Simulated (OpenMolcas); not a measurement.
# Re³⁺ among point charges: CASSCF levels and susceptibility

How does a field of 5 point charges split the states of Re³⁺, and what χT follows?

Method: state-averaged CASSCF, spin-orbit coupling by RASSI with atomic mean-field integrals. Code: OpenMolcas 26.06.

1 further run of the same task is left out (it didn't finish).

**1. What is computed**

- Species: Re³⁺ (rhenium, Z = 75, 72 electrons)
- Basis: ANO-RCC-VDZP [7s6p4d2f1g], 68 functions
- Scalar Hamiltonian: DKH2, point nucleus
- Inactive shells: 1s 2s 2p 3s 3p 3d 4s 4p 4d 4f 5s 5p
- Active space: 4 electrons in 5 orbitals (5d)
- Some configurations of this space: 5d4
- Orbitals: optimised for each spin and parity, averaged over all roots

The outer shells:

5d4
```
5d [↑ ][↑ ][↑ ][↑ ][  ]
```

The ion sits among 5 point charges of -1.5 e arranged as a square pyramid (C4v), 1.66 Å from the ion, with the axial distance 1.677 Å. The active orbitals were held to one l.

Each step is its own input file, run in one work folder so that later steps find the files of earlier ones. Labels, J, g values, rates, χT and fits are worked out afterwards by a script from the matrices that RASSI stores.

**2. Basis and integrals**

File a.inp:

```
&GATEWAY
Coord
1

Re 0.0 0.0 0.0
Basis=ANO-RCC-VDZP
Group=NoSym
NoMove
AngMom=0.0 0.0 0.0
AMFI
XField
5 Angstrom 0
1.660000 0.000000 0.000000 -1.500000
0.000000 1.660000 0.000000 -1.500000
-1.660000 0.000000 0.000000 -1.500000
0.000000 -1.660000 0.000000 -1.500000
0.000000 0.000000 1.676600 -1.500000
&SEWARD
```

Run with:

```bash
> OMP_NUM_THREADS=1 MOLCAS_MEM=1689 MOLCAS_PROJECT=a pymolcas a.inp > a.log
```

The log of the run:

```text
Basis set label: RE.ANO-RCC...7S6P4D2F1G.

      Electronic valence basis set:
      ------------------
      Associated Effective Charge  75.000000 au
      Associated Actual Charge     75.000000 au
      Nuclear Model: Point charge

      Shell  nPrim  nBasis  Cartesian Spherical Contaminant
         s      24       7        X
         p      21       6        X
         d      15       4                 X
         f      11       2                 X
         g       4       1                 X
                  Relativistic Douglas-Kroll-Hess integrals:
                    - DKH order of Hamiltonian: 2
                    - DKH order of Properties : 0
                  Atomic mean-field integrals
```

**3. Reference wave functions, quintets, 5 roots**

File a.inp:

```
&RASSCF
FileOrb=start.orb
Symmetry=1
Spin=5
nActEl=4 0 0
Inactive=34
Ras2=5
CIRoot=5 5 1
SDav=5
CIMx=300
Iter=120 100
PrWF=0.3
OrbListing=Nothing
MaxOrb=0
SupSym
1
20 10 11 12 13 14 19 20 21 22 23 35 36 37 38 39 48 49 50 51 52
>>> COPY $Project.JobIph JOB001
```

start.orb holds the contracted functions of the basis, ordered by shell, or the orbitals of the step before.

The log of the run, cut to the lines that bear on the results:

```text
[...]
      Number of active orbitals                  5
[...]
      Spin quantum number                      2.0
[...]
      Active orbitals                            5
[...]
      Number of CSFs                             5
      Number of root(s) required                 5
[...]
      Convergence after  9 iterations
[...]
      Natural orbitals and occupation numbers for root  1
      sym 1:   1.000000   1.000000   1.000000  -0.000000   1.000000
      Natural orbitals and occupation numbers for root  2
      sym 1:   1.000000   1.000000   0.000000   1.000000   1.000000
      Natural orbitals and occupation numbers for root  3
      sym 1:   0.000000   1.000000   1.000000   1.000000   1.000000
::    RASSCF root number  1 Total energy: -16682.13142654
::    RASSCF root number  2 Total energy: -16682.03324287
::    RASSCF root number  3 Total energy: -16682.01529042
::    RASSCF root number  4 Total energy: -16681.96411075
::    RASSCF root number  5 Total energy: -16681.96411075
```

**4. CASSCF: triplets, 45 roots**

File a.inp:

```
&RASSCF
FileOrb=start.orb
Symmetry=1
Spin=3
nActEl=4 0 0
Inactive=34
Ras2=5
CIRoot=45 45 1
SDav=45
CIMx=300
Iter=120 100
PrWF=0.3
OrbListing=Nothing
MaxOrb=0
SupSym
1
20 10 11 12 13 14 19 20 21 22 23 35 36 37 38 39 48 49 50 51 52
>>> COPY $Project.JobIph JOB002
```

Run with:

```bash
> OMP_NUM_THREADS=1 MOLCAS_MEM=1689 MOLCAS_PROJECT=a pymolcas a.inp > a.log
```

The log of the run, cut to the lines that bear on the results:

```text
[...]
      Number of active orbitals                  5
[...]
      Spin quantum number                      1.0
[...]
      Active orbitals                            5
[...]
      Number of CSFs                            45
      Number of root(s) required                45
[...]
      Convergence after  7 iterations
[...]
      Natural orbitals and occupation numbers for root  1
      sym 1:   0.996595   1.973497   0.019684   1.003126   0.007099
      Natural orbitals and occupation numbers for root  2
      sym 1:   0.019684   1.003126   0.996595   1.973497   0.007099
      Natural orbitals and occupation numbers for root  3
      sym 1:   0.202709   0.999970   1.795534   0.999970   0.001818
::    RASSCF root number  1 Total energy: -16682.11901761
::    RASSCF root number  2 Total energy: -16682.11901761
::    RASSCF root number  3 Total energy: -16682.07333800
[...]
::    RASSCF root number 27 Total energy: -16681.89013316
::    RASSCF root number 28 Total energy: -16681.88535113
::    RASSCF root number 29 Total energy: -16681.88521063
::    RASSCF root number 30 Total energy: -16681.88414027
```

**5. CASSCF: singlets, 50 roots**

File a.inp:

```
&RASSCF
FileOrb=start.orb
Symmetry=1
Spin=1
nActEl=4 0 0
Inactive=34
Ras2=5
CIRoot=50 50 1
SDav=50
CIMx=300
Iter=120 100
PrWF=0.3
OrbListing=Nothing
MaxOrb=0
SupSym
1
20 10 11 12 13 14 19 20 21 22 23 35 36 37 38 39 48 49 50 51 52
>>> COPY $Project.JobIph JOB003
```

The log of the run, cut to the lines that bear on the results:

```text
[...]
      Number of active orbitals                  5
[...]
      Spin quantum number                      0.0
[...]
      Active orbitals                            5
[...]
      Number of CSFs                            50
      Number of root(s) required                50
[...]
      Convergence after  7 iterations
[...]
      Natural orbitals and occupation numbers for root  1
      sym 1:   0.025831   1.934653   0.010399   1.934653   0.094464
      Natural orbitals and occupation numbers for root  2
      sym 1:   0.074884   1.911859   0.014165   1.053824   0.945269
      Natural orbitals and occupation numbers for root  3
      sym 1:   0.014165   1.911859   0.945269   1.053824   0.074884
::    RASSCF root number  1 Total energy: -16682.11015159
::    RASSCF root number  2 Total energy: -16682.08149219
::    RASSCF root number  3 Total energy: -16682.08149219
[...]
::    RASSCF root number 27 Total energy: -16681.85427867
::    RASSCF root number 28 Total energy: -16681.85266679
::    RASSCF root number 29 Total energy: -16681.85266679
::    RASSCF root number 30 Total energy: -16681.84761337
```

**6. RASSI: spin-orbit coupling between the states**

File a.inp:

```
&RASSI
NrOfJobIphs=3 5 45 50
1 2 3 4 5
1 2 3 4 5 6 7 8 9 10 11 12 13 14 15 16 17 18 19 20 21 22 23 24 25 26 27
28 29 30 31 32 33 34 35 36 37 38 39 40 41 42 43 44 45
1 2 3 4 5 6 7 8 9 10 11 12 13 14 15 16 17 18 19 20 21 22 23 24 25 26 27
28 29 30 31 32 33 34 35 36 37 38 39 40 41 42 43 44 45 46 47 48 49 50
IphNames
JOB001
JOB002
JOB003
EJob
SpinOrbit
DIPRint=1.0
SOCoupling=1000.0
Subsets=2
Property=9
'ANGMOM' 1 'ANGMOM' 2 'ANGMOM' 3 'MLTPL  1' 1 'MLTPL  1' 2 'MLTPL  1' 3
'AMFI' 1 'AMFI' 2 'AMFI' 3
SOProperty=3
'ANGMOM' 1 'ANGMOM' 2 'ANGMOM' 3
```

The log of the run:

```text
SPIN-FREE ENERGIES:
  (Shifted by EMIN (a.u.) =     -16682.1314265360)

 SF State       Relative EMIN(au)   Rel lowest level(eV)    D:o, cm**(-1)      L_eff

     1             0.0000000000        0.0000000000              0.0000         2.0
     6             0.0124089300        0.3376641861           2723.4453         3.8
     7             0.0124089300        0.3376641861           2723.4453         3.8
    51             0.0212749488        0.5789208486           4669.3115         4.4
    52             0.0499343464        1.3587827863          10959.3223         4.8
    53             0.0499343464        1.3587827863          10959.3223         4.8
     8             0.0580885354        1.5806695727          12748.9599         4.1
     9             0.0745735488        2.0292496415          16367.0021         4.6
    10             0.0761179197        2.0712741125          16705.9524         3.1
    11             0.0761179197        2.0712741125          16705.9524         3.1
    12             0.0817090520        2.2234165730          17933.0641         3.5
    13             0.0837308071        2.2784313332          18376.7880         4.0
    54             0.0937225741        2.5503211630          20569.7274         4.5
    55             0.0949916765        2.5848551993          20848.2632         5.4
    14             0.0956575255        2.6029738744          20994.4002         2.9
     2             0.0981836696        2.6717137577          21548.8247         2.0
    56             0.1058387105        2.8800180317          23228.9120         4.2
    57             0.1081699112        2.9434532350          23740.5514         4.5
    58             0.1081699112        2.9434532350          23740.5514         4.5
    15             0.1144220843        3.1135835316          25112.7448         3.5
     3             0.1161361142        3.1602246611          25488.9309         2.0
    59             0.1244961019        3.3877115144          27323.7361         4.2
    16             0.1264822920        3.4417585005          27759.6544         3.8
    17             0.1264822920        3.4417585005          27759.6544         3.8
    60             0.1313870777        3.5752245191          28836.1304         4.1
    18             0.1398181942        3.8046468876          30686.5466         3.4
    19             0.1398181942        3.8046468876          30686.5466         3.4
    61             0.1524538566        4.1484807754          33459.7540         4.2
    62             0.1589110082        4.3241888218          34876.9349         3.6
    63             0.1642913895        4.4705964578          36057.7922         5.0
    64             0.1642913895        4.4705964578          36057.7922         5.0
     4             0.1673157857        4.5528944704          36721.5704         2.0
     5             0.1673157857        4.5528944704          36721.5704         2.0
    20             0.1698411111        4.6216120758          37275.8153         3.8
    21             0.1722327644        4.6866922758          37800.7225         4.6
    23             0.1733732677        4.7177269524          38051.0340         3.8
    22             0.1733732677        4.7177269524          38051.0340         3.8
    24             0.1792748818        4.8783180531          39346.2886         3.6
    25             0.1846676088        5.0250616293          40529.8554         4.5
    65             0.1852482557        5.0408618360          40657.2926         3.8
Eigenvalues of complex Hamiltonian:
   -----------------------------------
  (Shifted by EMIN (a.u.) =     -16682.1314265360)

 SO State       Relative EMIN(au)   Rel lowest level(eV)    D:o, cm**(-1)     J-value

     1            -0.0265887735        0.0000000000              0.0000         2.4
     2            -0.0199769688        0.1799163715           1451.1234         2.1
     3            -0.0124274831        0.3853483440           3108.0440         2.4
     4            -0.0124274831        0.3853483440           3108.0440         2.4
     5            -0.0079201511        0.5079990940           4097.2890         2.4
     6             0.0053093045        0.8679909212           7000.8189         3.0
     7             0.0103302803        1.0046186324           8102.7957         3.5
     8             0.0115943414        1.0390154869           8380.2251         3.0
     9             0.0115943414        1.0390154867           8380.2251         3.0
    10             0.0152598352        1.1387586546           9184.7080         3.1
    11             0.0154665124        1.1443826272           9230.0684         2.8
    12             0.0212077230        1.3006089272          10490.1184         3.6
    13             0.0335427488        1.6362620788          13197.3437         3.9
    14             0.0335427488        1.6362620785          13197.3437         3.9
    15             0.0477359934        2.0224799402          16312.4008         2.8
    16             0.0546048681        2.2093915417          17819.9446         3.3
    17             0.0546048681        2.2093915415          17819.9446         3.3
    18             0.0605567469        2.3713504142          19126.2310         3.3
    19             0.0636078859        2.4543761376          19795.8786         3.0
    20             0.0678328606        2.5693435557          20723.1533         3.7
    21             0.0678328606        2.5693435558          20723.1533         3.7
    22             0.0692245334        2.6072129009          21028.5902         3.1
    23             0.0692245334        2.6072129007          21028.5902         3.1
    24             0.0720800934        2.6849166489          21655.3132         4.2
    25             0.0729156465        2.7076532049          21838.6959         3.3
    26             0.0735889839        2.7259756496          21986.4764         2.7
    27             0.0762279815        2.7977864338          22565.6694         3.3
    28             0.0762279815        2.7977864335          22565.6694         3.3
    29             0.0801191388        2.9036702169          23419.6797         3.6
    30             0.0801692188        2.9050329642          23430.6710         3.5
    31             0.0801692188        2.9050329637          23430.6710         3.5
    32             0.0824605189        2.9673824144          23933.5532         3.4
    33             0.0841307792        3.0128325143          24300.1330         2.6
    34             0.0876509407        3.1086209886          25072.7192         4.3
    35             0.0880534680        3.1195743139          25161.0637         2.2
    36             0.0883646583        3.1280422320          25229.3621         2.6
    37             0.0883646583        3.1280422322          25229.3621         2.6
    38             0.0932973274        3.2622669969          26311.9578         2.3
    39             0.0935041896        3.2678960041          26357.3588         2.3
    40             0.0946237028        3.2983595105          26603.0636         2.6
    41             0.0969796666        3.3624685516          27120.1378         2.4
Weights of the five most important spin-orbit-free states for each spin-orbit state.

 SO State  Total energy (au)           Spin-free states, spin, and weights
 -------------------------------------------------------------------------------------------------------
    1        -0.026589       1 2.0  0.3872    6 1.0  0.2209    7 1.0  0.2209   51 0.0  0.0756   12 1.0  0.0173
    2        -0.019977       1 2.0  0.5859    6 1.0  0.1870    7 1.0  0.1870    3 2.0  0.0127   17 1.0  0.0051
    3        -0.012427       1 2.0  0.6640    7 1.0  0.2200    6 1.0  0.0718   12 1.0  0.0076   18 1.0  0.0052
    4        -0.012427       1 2.0  0.6640    6 1.0  0.2200    7 1.0  0.0718   12 1.0  0.0076   19 1.0  0.0052
    5        -0.007920       1 2.0  0.8211    6 1.0  0.0776    7 1.0  0.0776   30 1.0  0.0037   19 1.0  0.0032
    6         0.005309       1 2.0  0.4774   51 0.0  0.3376    6 1.0  0.0656    7 1.0  0.0656   11 1.0  0.0102
    7         0.010330       7 1.0  0.4609    6 1.0  0.4609   54 0.0  0.0308    2 2.0  0.0120   16 1.0  0.0074
    8         0.011594       6 1.0  0.5808    1 2.0  0.2956   53 0.0  0.0322   12 1.0  0.0205   15 1.0  0.0135
    9         0.011594       7 1.0  0.5808    1 2.0  0.2956   52 0.0  0.0322   12 1.0  0.0205   15 1.0  0.0135
   10         0.015260       7 1.0  0.3887    6 1.0  0.3887    1 2.0  0.1461   15 1.0  0.0340    2 2.0  0.0108
   11         0.015467       1 2.0  0.3653    6 1.0  0.2918    7 1.0  0.2918   13 1.0  0.0127   19 1.0  0.0082
   12         0.021208      51 0.0  0.4317    6 1.0  0.1282    7 1.0  0.1282    1 2.0  0.0878    8 1.0  0.0498
```

These steps took 49 s in all on 1 thread of Intel Xeon Platinum 8259CL at 2.50GHz (Skylake/Cascade Lake), shared host.

Spin-free states:

```csv
state,degeneracy,E (cm-1),free-ion L (%)
quintet,1,0,D (100)
triplet,2,2723,H (39)
singlet,1,4669,I (43)
singlet,2,10959,G (44)
triplet,1,12749,H (54)
triplet,1,16367,H (66)
triplet,2,16706,F (40)
triplet,1,17933,G (44)
triplet,1,18377,G (52)
singlet,1,20570,G (66)
singlet,1,20848,I (76)
triplet,1,20994,F (41)
quintet,1,21549,D (100)
singlet,1,23229,I (37)
singlet,2,23741,G (39)
triplet,1,25113,F (62)
quintet,1,25489,D (100)
singlet,1,27324,D (41)
triplet,2,27760,H (46)
singlet,1,28836,G (46)
triplet,2,30687,F (46)
singlet,1,33460,I (31)
singlet,1,34877,D (44)
singlet,2,36058,I (50)
```

With spin-orbit coupling:

```csv
E (cm-1),Degeneracy,2S+1,g
0.0,1,3,
1451,1,5,
3108,2,5,0.00 0.00 2.93
4097,1,5,
7001,1,5,
8103,1,3,
8380,2,3,0.00 0.00 2.57
9185,1,3,
9230,1,3,
10490,1,1,
13197,2,1,0.00 0.00 0.66
16312,1,3,
17820,2,3,0.00 0.00 2.58
19126,1,3,
19796,1,3,
20723,2,3,0.00 0.00 0.99
21029,2,3,
21655,1,3,
21839,1,3,
21986,1,3,
22566,2,3,0.00 0.00 2.63
23420,1,3,
23431,2,3,0.00 0.00 1.38
23934,1,3,
```

The table of states holds 24 of 76 computed; the rest, higher up, is left out. Principal g values are given for doublets only; a zero marks a field direction without first-order Zeeman splitting.

Powder χT (cm³ K/mol): 0.00 at 2 K, 0.01 at 5 K, 0.01 at 10 K, 0.02 at 20 K, 0.06 at 50 K, 0.12 at 100 K, 0.18 at 150 K, 0.24 at 200 K, 0.30 at 250 K, 0.36 at 300 K.

Orbitals of the lowest block (energies include the constant potential of the surroundings):

```
shell     space  energy (hartree)  mean occupation  ⟨r²⟩ (bohr²)
   1s  inactive        -2641.6891            2.000      0.000416
   2s  inactive         -462.5930            2.000       0.00679
   2p  inactive         -405.2411            6.000       0.00563
   3s  inactive         -108.5017            2.000        0.0443
   3p  inactive          -91.1746            6.000        0.0450
   3d  inactive          -70.6706           10.000        0.0377
   4s  inactive          -22.9026            2.000         0.220
   4p  inactive          -17.0848            6.000         0.248
   4d  inactive           -9.4760           10.000         0.290
   4f  inactive           -1.0041           14.000         0.406
   5s  inactive           -2.4727            2.000          1.24
   5p  inactive           -0.8697            6.000          1.63
   5d      RAS2                              4.000          3.72
```

**7. Outcome**

```
                                            quantity                                value
                                              method                               CASSCF
                              spin-free ground state  quintet, 1-fold in its orbital part
first state of the same spin within the active space                quintet at 21500 cm⁻¹
                                        lowest level                               1-fold
                                          next level                          1451.1 cm⁻¹
                                         χT at 300 K                       0.36 cm³ K/mol
                           effective moment at 300 K                              1.70 μB
```

What this shows: The spin-free ground state (quintet) comes to 100 % from free-ion D terms and keeps the highest spin of the shell. χT at 300 K is 0.36, against 3.01 cm³ K/mol for the spin alone, so spin-orbit coupling lowers it. An active space of the d shell alone favours high spin; real ions in strong fields can be low spin. The field of point charges can differ much from that of real complexes. With metal d orbitals alone active, the gaps between spin states are rough; where two lie within a few thousand cm-1, their order is open. This is an electrostatic model: the charges have no orbitals.
